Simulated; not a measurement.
# TiO2: how settings move the results

One table from this session's results is given with a row withheld; the runs are named, their logs left out.

Program: an electronic-structure code. Level of theory: DFT PBE, scalar-relativistic, plane waves, PAW for the base; runs at other levels say so in their headings and inputs. These are calculated values, not measurements.

1 further run of the same task is left out (set aside as unsound or not needed).

**The structure to begin with**

It takes space group C2/c (No. 15, monoclinic). The conventional cell has a = 5.412 Å, b = 5.413 Å, c = 5.472 Å, α = 90.00°, β = 118.77°, γ = 90.00°. Around Ti (site symmetry 2) lie 6 O at 1.93 to 2.00 Å. Around O (site symmetry 1) lie 3 Ti at 1.93 to 2.00 Å.

Cell or atoms stand a little off a more symmetric structure (I4_1/amd at a tolerance of 0.3 Å), so results at this geometry aren't those of that ideal crystal.

Structure file:

```cif
data_structure
_symmetry_space_group_name_H-M 'C2/c'
_symmetry_Int_Tables_number 15
_cell_length_a 5.4121
_cell_length_b 5.4133
_cell_length_c 5.4720
_cell_angle_alpha 90.000
_cell_angle_beta 118.768
_cell_angle_gamma 90.000
_cell_volume 140.53
loop_
_atom_site_label
_atom_site_type_symbol
_atom_site_symmetry_multiplicity
_atom_site_Wyckoff_symbol
_atom_site_fract_x
_atom_site_fract_y
_atom_site_fract_z
_atom_site_occupancy
Ti1 Ti 4 e 0.50000 0.36589 0.25000 1
O1 O 8 f 0.20999 0.87877 0.66715 1
```

The structure comes from the Materials Project (structure only); it is used as listed.

**The base run, which the others are set against**

The input, input.yaml:

```yaml
crystal:
  lattice:
    - [2.706034, -2.706655, 0.0]
    - [2.706034, 2.706655, 0.0]
    - [-2.633531, 0.0, 4.796637]
  atoms:
    - { symbol: Ti, position: [0.13411, 0.86589, 0.25] }
    - { symbol: Ti, position: [0.86589, 0.13411, 0.75] }
    - { symbol: O, position: [0.331221, 0.088755, 0.667149] }
    - { symbol: O, position: [0.668779, 0.911245, 0.332851] }
    - { symbol: O, position: [0.911245, 0.668779, 0.832851] }
    - { symbol: O, position: [0.088755, 0.331221, 0.167149] }
basis:
  ecutwfc: 420
kpoints:
  mp_grid: { grid: [8, 8, 6] }
hamiltonian:
  xc: pbe
scf:
  occupations: { method: gaussian, width: 0.02 }
output:
  forces: true
  stress: true
  eigenvalues: true
  populations: true
  write_density: true
  write_potential: true
  elf: true
  volumetric_format: npy
```

It was run beforehand and gave: -1212.9146 eV/atom at zero smearing, pressure -1.66 GPa, largest force 0.128 eV/Å, gap on the mesh 2.07 eV, in 6 SCF cycles and 15 s.

Set-up of the first run:

The input, input.yaml:

```yaml
crystal:
  lattice:
    - [2.706034, -2.706655, 0.0]
    - [2.706034, 2.706655, 0.0]
    - [-2.633531, 0.0, 4.796637]
  atoms:
    - { symbol: Ti, position: [0.13411, 0.86589, 0.25] }
    - { symbol: Ti, position: [0.86589, 0.13411, 0.75] }
    - { symbol: O, position: [0.331221, 0.088755, 0.667149] }
    - { symbol: O, position: [0.668779, 0.911245, 0.332851] }
    - { symbol: O, position: [0.911245, 0.668779, 0.832851] }
    - { symbol: O, position: [0.088755, 0.331221, 0.167149] }
basis:
  ecutwfc: 420
kpoints:
  mp_grid: { grid: [8, 8, 6] }
hamiltonian:
  xc: lda
scf:
  occupations: { method: gaussian, width: 0.02 }
output:
  forces: true
  stress: true
  eigenvalues: true
```

Launch:

```console
> dft run input.yaml --threads 1 --pin off --max-ram 2560MiB --backend cpu --events-out ev --progress --plain --runs-dir out
```

Steps of the session up to this table: Functional set to LDA; Functional: PBEsol; Functional set to r2SCAN.

One table of the session follows, with a row left open; its other results are not shown here.

| functional | gap on the mesh (eV) | pressure (GPa) | largest force (eV/Å) |
| --- | --- | --- | --- |
| PBE | 2.07 | -1.7 | 0.128 |
| LDA | 1.97 | -12.9 | 0.346 |
| PBEsol | 2.03 | -7.6 | 0.235 |
| r2SCAN | ? | ? | ? |

**Question.** Estimate the row for r2SCAN.

As computed: gap on the mesh (eV): 2.44; pressure (GPa): -6.4; largest force (eV/Å): 0.228. In the column «gap on the mesh (eV)» it is the highest.

Times: CPU seconds on a shared machine, a rough guide.
